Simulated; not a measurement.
# ThPb (I4_1/amd): a single-point run

Wanted: a converged single-point run for ThPb (I4_1/amd), and a check of what comes out. The structure is shown as the input types it.

Program: an electronic-structure code. Level of theory: DFT PBE, scalar-relativistic, plane waves, PAW. These are calculated values, not measurements.

## Step 1: The starting structure

It takes space group I4_1/amd (No. 141, tetragonal). The conventional cell has a = 4.712 Å, b = 4.712 Å, c = 11.128 Å, α = 90.00°, β = 90.00°, γ = 90.00°. Th (site symmetry -4m2) is surrounded by 8 Pb at 3.33 to 3.65 Å and 4 Th at 3.65 Å. Pb (site symmetry -4m2) has 8 Th at 3.33 to 3.65 Å and 4 Pb at 3.65 Å as nearest neighbours.

Coordinates:

```cif
data_structure
_symmetry_space_group_name_H-M 'I4_1/amd:1'
_symmetry_Int_Tables_number 141
_cell_length_a 4.7123
_cell_length_b 4.7123
_cell_length_c 11.1280
_cell_angle_alpha 90.000
_cell_angle_beta 90.000
_cell_angle_gamma 90.000
_cell_volume 247.11
loop_
_atom_site_label
_atom_site_type_symbol
_atom_site_symmetry_multiplicity
_atom_site_Wyckoff_symbol
_atom_site_fract_x
_atom_site_fract_y
_atom_site_fract_z
_atom_site_occupancy
Th1 Th 4 a 0.00000 0.00000 0.00000 1
Pb1 Pb 4 b 0.50000 0.50000 0.00000 1
```

## Step 2: Input and run

Input file input.yaml:

```yaml
crystal:
  lattice:
    - [-2.356159944, 2.356159944, 5.5640167515]
    - [2.356159944, -2.356159944, 5.5640167515]
    - [2.356159944, 2.356159944, -5.5640167515]
  atoms:
    - { symbol: Th, position: [0.0, 0.0, 0.0], spin: 2.0 }
    - { symbol: Th, position: [0.75, 0.25, 0.5] }
    - { symbol: Pb, position: [0.5, 0.5, 0.0] }
    - { symbol: Pb, position: [0.25, 0.75, 0.5] }
basis:
  ecutwfc: 420
  ecutrho_ratio: 4
kpoints:
  mp_grid: { grid: [10, 10, 10] }
hamiltonian:
  xc: pbe
scf:
  occupations: { method: gaussian, width: 0.05 }
  max_iter: 60
output:
  forces: true
  stress: true
```

Started as:

```sh
$ dft run input.yaml --threads 2 --pin off --max-ram 2662MiB --backend cpu --events-out ev --progress --plain --runs-dir out
```

Q: Will this input give a usable result? If not, why, and what should change?

The program refused the input before any cycle. The line that matters: «inconsistent input (magnetization.spin_polarized): false but per-atom `spin:`, `per_species`, `initial_magnetization`, `magnetic_field`, or `spin_locking` is set»

Moments need two spin channels, and the input asks for one.

What to do: switch spin polarisation on, or remove the moments.

Cost: the run behind this (4 atoms in its input) lasted 0.02 s of wall time on 2 threads (processor not recorded). The program was a development build.
